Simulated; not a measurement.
# MgSe: the dielectric function from several functionals, part 2 of 3

Aim: the dielectric function of MgSe in the independent-particle picture, and how it depends on the functional and on the gap. Plan: HSE06 for the gap; optics with PBE on 6×6×6; optics with r2SCAN on 6×6×6; optics with PBE and scissors to the HSE06 gap on 6×6×6; optics with PBE with spin-orbit coupling on 6×6×6.

Plane waves, PAW; no local fields, no excitons. The steps go on from the part before.

## (4) Optics, r2SCAN

The COD entry's cell or inner coordinates are ideal or old and differ from later refinements, so a difference from it is no clean test against experiment.

The input, input.yaml:

```yaml
crystal:
  lattice:
    - [0.0, 2.7362756103, 2.7362756103]
    - [2.7362756103, 0.0, 2.7362756103]
    - [2.7362756103, 2.7362756103, 0.0]
  atoms:
    - { symbol: Mg, position: [0.0, 0.0, 0.0] }
    - { symbol: Se, position: [0.5, 0.5, 0.5] }
kpoints:
  mp_grid: { grid: [6, 6, 6] }
hamiltonian:
  xc: r2scan
scf:
  occupations: { method: fixed }
output:
  optics:
    e_range: [0, 14]
    de: 0.05
    sigma: 0.1
    bands: { spectra_wanted_up_to: 14 }
```

Launch:

```console
$ dft run input.yaml --threads 4 --pin off --max-ram 3686MiB --backend cpu --events-out ev --progress --plain --runs-dir out
```

The program printed:

```text
Warning: RAYON_NUM_THREADS=4 ignored (pool sized by the plan → 4); use --threads N
Engine: dft, aarch64-unknown-linux-gnu
Pseudopotentials: kind: paw
Pseudopotential: Mg, paw, valence charge 10, recommended cutoff 500 eV (meta_gga), Mg.paw
Pseudopotential: Se, paw, valence charge 16, recommended cutoff 500 eV (meta_gga), Se.paw
Functional definition: r2SCAN
  parameter k0 = 0.174
  parameter k1 = 0.065
  parameter a1 = 4.9479
  exchange = r2scan_x(k0 = k0, k1 = k1, a1 = a1)
  correlation = r2scan_c
Crystal: 2 atoms, lattice volume = 40.974 Å³
Basis set: ecut = 500 eV, 1037 PW (Γ), exchange–correlation on 120×120×120 points (64 copies of the dense FFT grid, shifted against one another)
Bands: 17, of which v1, the nominal top of the filled ones, is band 13 counted from 1 (12 counted from 0)
Symmetry: 48 space group operations
Space group: Fm-3m (ITA 225), of the structure as read, at distance tolerance 3.4e-5 Å
k-points: 16 of 216
Non-local potential: Mg, projectors of the file, l = 0: 3, l = 1: 2, l = 2: 1
Non-local potential: Se, projectors of the file, l = 0: 2, l = 1: 2, l = 2: 3, l = 3: 1
PAW form: soft (Blöchl's): semilocal exchange-correlation on the pseudo side does not see the compensation charge
PAW frozen core: Mg, regenerated for the run's functional (the file was generated under x = pbe(κ = 0.804, μ = 0.2195149727645171), c = pbe(β = 0.06672455060314922))
PAW frozen core: Se, regenerated for the run's functional (the file was generated under x = pbe(κ = 0.804, μ = 0.2195149727645171), c = pbe(β = 0.06672455060314922))
PAW one-centre angular grid: Mg, 302 points (default); XC on 224 Gauss nodes
PAW one-centre angular grid: Se, 590 points (default); XC on 160 Gauss nodes
Initial density: superposition of atomic densities (neutral atoms: chi_scale 0, normalization atom), corrected by the library's trained network
Initial wavefunctions: pseudopotential atomic-orbital guess
Functional: x = r2scan, c = r2scan; τ floored in thin density (d = 2e-4 eV/Å³)
SCF iter   1: F=—  HF=-7407.413852 eV  |F-HF|=—  |Δ(HF+E_count)|=         —  Δρ=6.61e-3  dr2=1.29e-2  dr2_τ=7.35e-3  ethr=1.77e-3  ⟨swp⟩=4.9  Hψ=1181  notcnv=0  defer=25
preconditioner: auto → none  [insulator: Δε(μ)=2.463 eV  Ē_g=12.083 eV  n_scr=14 (ndim 8)  ℏωp=16.4 eV  f_vac=0.000  ε∞_Penn≈2.8]
SCF iter   2: F=—  HF=-7407.452122 eV  |F-HF|=—  |Δ(HF+E_count)|=   3.83e-2  Δρ=2.40e-3  dr2=1.75e-3  dr2_τ=8.33e-5  ethr=4.96e-5  ⟨swp⟩=2.1  Hψ=647  notcnv=0  defer=27
SCF iter   3: F=—  HF=-7407.452505 eV  |F-HF|=—  |Δ(HF+E_count)|=   3.83e-4  Δρ=6.28e-4  dr2=1.10e-4  dr2_τ=4.34e-6  ethr=6.73e-6  ⟨swp⟩=3.0  Hψ=517  notcnv=0  defer=28
SCF iter   4: F=—  HF=-7407.452539 eV  |F-HF|=—  |Δ(HF+E_count)|=   3.48e-5  Δρ=1.32e-4  dr2=4.46e-6  dr2_τ=1.23e-7  ethr=4.23e-7  ⟨swp⟩=2.0  Hψ=360  notcnv=0  defer=28
SCF iter   5: F=—  HF=-7407.452539 eV  |F-HF|=—  |Δ(HF+E_count)|=   1.84e-9  Δρ=2.28e-5  dr2=3.65e-7  dr2_τ=1.67e-8  ethr=1.72e-8  ⟨swp⟩=2.0  Hψ=324  notcnv=0  defer=2
SCF iter   6: F=—  HF=-7407.452540 eV  |F-HF|=—  |Δ(HF+E_count)|=   7.83e-7  Δρ=5.87e-6  dr2=1.01e-8  dr2_τ=5.55e-10  ethr=1.40e-9  ⟨swp⟩=2.2  Hψ=372  notcnv=0
SCF iter   7: F=—  HF=-7407.452540 eV  |F-HF|=—  |Δ(HF+E_count)|=   1.37e-8  Δρ=1.55e-6  dr2=1.33e-9  dr2_τ=3.30e-11  ethr=3.89e-11  ⟨swp⟩=2.0  Hψ=480  notcnv=0
SCF iter   8: F=—  HF=-7407.452540 eV  |F-HF|=—  |Δ(HF+E_count)|=  1.14e-10  Δρ=3.75e-7  dr2=7.86e-11  dr2_τ=5.10e-13  ethr=5.10e-12  ⟨swp⟩=2.4  Hψ=415  notcnv=0
SCF iter   9: F=-7407.452540 eV  HF=-7407.452540 eV  |F-HF|=0.00e0  |Δ(HF+E_count)|=  1.36e-11  Δρ=4.30e-8  dr2=9.06e-13  dr2_τ=7.04e-15  ethr=1.00e-12  ⟨swp⟩=4.2  Hψ=905  notcnv=0
SCF 1 converged in 9 iterations: F = -7407.452540 eV  dr2 = 9.06e-13
NSCF: frozen V_eff on 16 k-points
Optics k sum: 0 of 16 k-points
[...]
NSCF: frozen V_eff on 1 k-points
NSCF: frozen V_eff on 1 k-points
output.optics: what the bands over the 28 summed would add to eps1, eps2 and the energy-loss function is held between a lower and an upper bound (6 Lanczos steps). eps1, eps2 and their loss function (loss_summed_bands) are given on every row as the summed bands alone make them. Along an axis, on a row where the two bounds hold the loss function to about 1 % of the greater of itself and 0.5 % of |1/eps|, its cell (loss_completed) is given, with the completed eps1 and eps2 that it is formed of (a cell that is left empty reads nan in the table and null in the record). The two bounds hold it so along every axis on all 281 rows up to 14.000 eV. The run works to bound the rows up to 14.000 eV and no higher ones: a peak of the loss function over that energy may be left empty with no warning. To have the run work for it, set output.optics.bands.spectra_wanted_up_to to a higher energy. perfect_screening_sum, loss_f_sum_n_eff and, beside carriers, perfect_screening_limit are those of loss_summed_bands: over the bounded function the two sums would run over rows that are not all bounded, and lack what the bands left out lay past the top of the energy grid. Bounded is said of the bands left out alone, which are those that the basis at basis.ecutwfc holds: it says nothing of that cutoff, of the k-point mesh, of what the sum inside its cells errs by (eps2_relative_error), of the factors of all_electron_strengths, nor of how far the SCF is converged. The bands left out are taken at the k-points, and what their mean over the points' cells stands off that by is in neither bound: the run's estimate of it, which the test of a row counts in, is 0.02 % of |eps| at the most among the values given; where the mean stood off by over 0.5 % the points' spread read 0.1 to 3 times that
SCF converged after 9 iterations
Free energy (F): -7407.452540 eV
Harris-Foulkes:  -7407.452540 eV  (|F-HF|=0.00e0)
Internal energy: -7407.452540 eV  (E = F + TS)
E sigma→0 (E₀):  -7407.452540 eV
Fermi energy:    7.361929 eV
--- Per-component energies (eV) ---
  E_band       = -731.339816
  E_kinetic    = 196.896303
  E_local      = -3842.928523  (includes V_loc(G=0)·N_el)
  E_nonlocal   = -500.847423
  E_hartree    = 1695.779066
  E_xc         = -127.229380
  E_vxc        = -147.345901  (∫ρ·V_xc dr)
  E_paw        = -2221.177278  (= ΣΔE_a)
  E_vpaw       = 163.638730  (= ΣTr[D̂ρ^β])
  E_aug_tail   = -0.000209  (compensation charges beyond the density's cutoff)
  E_vtau       = 7.689068  (kinetic-family band-sum trace: ∫τ·v_τ [+ j·A + Jᵃ·Aᵃ] dr)
  E_ewald      = -2606.154117
  E_core_change = -1.790978  (= ΣΔE_core)
  E_smearing   = -0.000000  (= −TS)
  E_closure    = -0.000000  (closes the sum)
  Σ components = -7407.452540   (vs F -7407.452540, Δ=0.00e0)
--- Band table (eV; the first three rows and the last of 16) ---
  k-point 0: bands = ["-70.8798", "-39.4818", "-39.4818", "-39.4745", "-39.4745", "-39.4745", "-35.9775", "-35.9775", "-35.9775", "-5.9594", "7.3619", "7.3619", "7.3619", "10.7989", "15.3910", "15.3910", "15.3910"]
  k-point 1: bands = ["-70.8797", "-39.4818", "-39.4818", "-39.4745", "-39.4744", "-39.4744", "-35.9783", "-35.9775", "-35.9775", "-5.7230", "5.6220", "7.1904", "7.1904", "12.0134", "15.1685", "15.5865", "15.5865"]
  k-point 2: bands = ["-70.8797", "-39.4820", "-39.4820", "-39.4744", "-39.4742", "-39.4742", "-35.9800", "-35.9775", "-35.9775", "-5.1652", "3.4051", "6.8934", "6.8934", "12.0817", "14.5406", "14.5406", "16.8364"]
  k-point 15: bands = ["-70.8796", "-39.4819", "-39.4816", "-39.4745", "-39.4740", "-39.4737", "-35.9800", "-35.9792", "-35.9786", "-4.4708", "3.5462", "4.7005", "5.0328", "11.5667", "13.7791", "16.3093", "17.6140"]
```

It took 4.2 s on 4 threads of Arm Neoverse V2, shared host; peak memory 0.62 GiB.

From the head of optics.tsv:

```
# eps_inf(xx yy zz) = 5.976479 5.976479 5.976479
# eps_inf_bands = all
# eps_inf_summed_bands(xx yy zz) = 5.934890 5.934890 5.934890
# eps_inf_completed(xx yy zz) = 5.976479 5.976479 5.976479
# eps2_relative_error = 0.0034
# eps_inf_relative_error = 0.0038
# f_sum_n_eff(xx yy zz) = 9.528078 9.528078 9.528078 of n_electrons = 26.000000
# n_bands = 28
# n_bands_set_by = photon_energy
# valid_up_to_ev = 24.185739
# least_direct_gap_ev = 3.436929e0 at k(fractional) = 0.000000 0.000000 0.000000, k_point = 0, channel = 0, bands = 12 13 (counted from 0)
```

The dielectric function from optics.tsv (isotropic), one row in 14 (narrow peaks fall between the rows):

```csv
E (eV),ε₂ xx,ε₁ xx
3.25,0.00,7.99
3.95,0.69,9.71
4.65,3.53,12.64
5.35,12.51,12.32
6.05,18.93,0.48
6.75,7.09,0.99
7.45,11.00,-0.63
8.15,7.79,-3.61
8.85,4.46,-3.97
9.55,3.20,-3.04
10.25,2.48,-2.40
10.95,1.97,-2.29
11.65,1.34,-1.80
12.35,1.04,-1.55
13.05,0.74,-1.23
13.75,0.56,-0.95
```

Tallest peaks of ε₂: 19.5 at 6.00 eV, 11.4 at 7.35 eV.

## (5) Optics, PBE + 1.01 eV scissors

The scissors of 1.014 eV comes from the difference of HSE06 and PBE direct gaps in separate runs.

input.yaml: that of step 4 with these lines changed.

```diff
@@ -11,3 +11,3 @@
 hamiltonian:
-  xc: r2scan
+  xc: pbe
 scf:
@@ -20 +20,2 @@
     bands: { spectra_wanted_up_to: 14 }
+    scissors: 1.014
```

Launch:

```console
$ dft run input.yaml --threads 4 --pin off --max-ram 3686MiB --backend cpu --events-out ev --progress --plain --runs-dir out
```

The program printed:

```text
Warning: RAYON_NUM_THREADS=4 ignored (pool sized by the plan → 4); use --threads N
[... 9 set-up lines as earlier in the session ...]
Crystal: 2 atoms, lattice volume = 40.974 Å³
Basis set: ecut = 420 eV, 821 PW (Γ)
Bands: 17, of which v1, the nominal top of the filled ones, is band 13 counted from 1 (12 counted from 0)
[... 2 set-up lines as earlier in the session ...]
k-points: 16 of 216
[... 8 set-up lines as earlier in the session ...]
SCF iter   1: F=—  HF=-7395.356303 eV  |F-HF|=—  |Δ(HF+E_count)|=         —  Δρ=5.96e-4  dr2=1.45e-4  ethr=1.77e-3  ⟨swp⟩=4.8  Hψ=1151  notcnv=0  defer=23
preconditioner: auto → none  [insulator: Δε(μ)=1.786 eV  Ē_g=11.201 eV  n_scr=14 (ndim 8)  ℏωp=16.4 eV  f_vac=0.000  ε∞_Penn≈3.1]
SCF iter   2: F=—  HF=-7395.355580 eV  |F-HF|=—  |Δ(HF+E_count)|=   7.23e-4  Δρ=4.99e-4  dr2=1.60e-4  ethr=5.58e-7  ⟨swp⟩=2.9  Hψ=661  notcnv=0  defer=28
SCF iter   3: F=—  HF=-7395.355548 eV  |F-HF|=—  |Δ(HF+E_count)|=   3.24e-5  Δρ=1.68e-4  dr2=6.77e-6  ethr=5.58e-7  ⟨swp⟩=2.0  Hψ=369  notcnv=0  defer=28
SCF iter   4: F=—  HF=-7395.355552 eV  |F-HF|=—  |Δ(HF+E_count)|=   4.40e-6  Δρ=1.03e-4  dr2=4.95e-6  ethr=2.60e-8  ⟨swp⟩=2.7  Hψ=464  notcnv=0
SCF iter   5: F=—  HF=-7395.355552 eV  |F-HF|=—  |Δ(HF+E_count)|=   1.59e-7  Δρ=2.79e-5  dr2=3.24e-7  ethr=1.90e-8  ⟨swp⟩=2.0  Hψ=324  notcnv=0
SCF iter   6: F=—  HF=-7395.355553 eV  |F-HF|=—  |Δ(HF+E_count)|=   4.69e-7  Δρ=8.51e-6  dr2=4.36e-8  ethr=1.25e-9  ⟨swp⟩=2.5  Hψ=400  notcnv=0
SCF iter   7: F=—  HF=-7395.355553 eV  |F-HF|=—  |Δ(HF+E_count)|=   1.90e-8  Δρ=8.19e-7  dr2=4.21e-10  ethr=1.68e-10  ⟨swp⟩=2.2  Hψ=371  notcnv=0
SCF iter   8: F=-7395.355553 eV  HF=-7395.355553 eV  |F-HF|=5.46e-12  |Δ(HF+E_count)|=  1.69e-10  Δρ=8.88e-8  dr2=4.83e-12  ethr=1.00e-12  ⟨swp⟩=3.0  Hψ=1094  notcnv=0
SCF 1 converged in 8 iterations: F = -7395.355553 eV  dr2 = 4.83e-12
NSCF: frozen V_eff on 16 k-points
Optics k sum: 0 of 16 k-points
[...]
NSCF: frozen V_eff on 1 k-points
NSCF: frozen V_eff on 1 k-points
output.optics: what the bands over the 27 summed would add to eps1, eps2 and the energy-loss function is held between a lower and an upper bound (5 Lanczos steps). eps1, eps2 and their loss function (loss_summed_bands) are given on every row as the summed bands alone make them. Along an axis, on a row where the two bounds hold the loss function to about 1 % of the greater of itself and 0.5 % of |1/eps|, its cell (loss_completed) is given, with the completed eps1 and eps2 that it is formed of (a cell that is left empty reads nan in the table and null in the record). The two bounds hold it so along every axis on all 281 rows up to 14.000 eV. The run works to bound the rows up to 14.000 eV and no higher ones: a peak of the loss function over that energy may be left empty with no warning. To have the run work for it, set output.optics.bands.spectra_wanted_up_to to a higher energy. perfect_screening_sum, loss_f_sum_n_eff and, beside carriers, perfect_screening_limit are those of loss_summed_bands: over the bounded function the two sums would run over rows that are not all bounded, and lack what the bands left out lay past the top of the energy grid. Bounded is said of the bands left out alone, which are those that the basis at basis.ecutwfc holds: it says nothing of that cutoff, of the k-point mesh, of what the sum inside its cells errs by (eps2_relative_error), of the factors of all_electron_strengths, nor of how far the SCF is converged. The bands left out are taken at the k-points, and what their mean over the points' cells stands off that by is in neither bound: the run's estimate of it, which the test of a row counts in, is 0.02 % of |eps| at the most among the values given; where the mean stood off by over 0.5 % the points' spread read 0.1 to 3 times that
SCF converged after 8 iterations
Free energy (F): -7395.355553 eV
Harris-Foulkes:  -7395.355553 eV  (|F-HF|=5.46e-12)
Internal energy: -7395.355553 eV  (E = F + TS)
E sigma→0 (E₀):  -7395.355553 eV
Fermi energy:    7.616246 eV
--- Per-component energies (eV) ---
  E_band       = -704.220993
  E_kinetic    = 196.824509
  E_local      = -3839.458220  (includes V_loc(G=0)·N_el)
  E_nonlocal   = -501.501027
  E_hartree    = 1693.147814
  E_xc         = -134.720866
  E_vxc        = -137.642323  (∫ρ·V_xc dr)
  E_paw        = -2203.493047  (= ΣΔE_a)
  E_vpaw       = 191.261146  (= ΣTr[D̂ρ^β])
  E_aug_tail   = -0.000601  (compensation charges beyond the density's cutoff)
  E_ewald      = -2606.154117
  E_smearing   = -0.000000  (= −TS)
  E_closure    = -0.000000  (closes the sum)
  Σ components = -7395.355553   (vs F -7395.355553, Δ=0.00e0)
--- Band table (eV; the first three rows and the last of 16) ---
  k-point 0: bands = ["-67.7529", "-38.5682", "-38.5682", "-38.5621", "-38.5621", "-38.5621", "-34.5054", "-34.5054", "-34.5054", "-5.2640", "7.6162", "7.6162", "7.6162", "10.1433", "15.0420", "15.0420", "15.0420"]
  k-point 1: bands = ["-67.7529", "-38.5682", "-38.5682", "-38.5621", "-38.5620", "-38.5620", "-34.5062", "-34.5054", "-34.5054", "-5.0364", "5.8055", "7.4520", "7.4520", "11.4521", "14.7407", "15.2091", "15.2091"]
  k-point 2: bands = ["-67.7528", "-38.5683", "-38.5683", "-38.5620", "-38.5619", "-38.5619", "-34.5079", "-34.5055", "-34.5055", "-4.4985", "3.6505", "7.1699", "7.1699", "11.6139", "14.1657", "14.1657", "16.1124"]
  k-point 15: bands = ["-67.7527", "-38.5683", "-38.5680", "-38.5621", "-38.5617", "-38.5615", "-34.5079", "-34.5071", "-34.5065", "-3.8330", "3.8518", "4.9865", "5.2585", "11.1817", "13.4306", "15.7764", "17.0616"]
```

Wall time 2.5 s (4 threads of Arm Neoverse V2, shared host); peak memory 0.51 GiB.

optics.tsv begins:

```
# eps_inf(xx yy zz) = 6.206053 6.206053 6.206053
# eps_inf_bands = all
# eps_inf_summed_bands(xx yy zz) = 6.161852 6.161852 6.161852
# eps_inf_completed(xx yy zz) = 6.206053 6.206053 6.206053
# eps2_relative_error = 0.0034
# eps_inf_relative_error = 0.0040
# f_sum_n_eff(xx yy zz) = 8.966433 8.966433 8.966433 of n_electrons = 26.000000
# n_bands = 27
# n_bands_set_by = photon_energy
# valid_up_to_ev = 22.057419
# least_direct_gap_ev = 2.527009e0 at k(fractional) = 0.000000 0.000000 0.000000, k_point = 0, channel = 0, bands = 12 13 (counted from 0)
```

The dielectric function from optics.tsv (isotropic), one row in 14 (narrow peaks fall between the rows):

```tsv
E (eV)	ε₂ xx	ε₁ xx
3.35	0.00	8.31
4.05	0.86	9.86
4.75	3.11	13.17
5.45	11.49	16.49
6.15	18.56	8.07
6.85	8.48	-1.12
7.55	10.69	2.05
8.25	9.71	-3.88
8.95	5.70	-5.23
9.65	3.44	-3.72
10.35	2.56	-3.01
11.05	2.14	-2.60
11.75	1.38	-2.19
12.45	1.07	-1.82
13.15	0.78	-1.48
13.85	0.57	-1.15
```

Tallest peaks of ε₂: 22.1 at 6.30 eV, 12.1 at 7.70 eV.

[end of part 2 of 3]
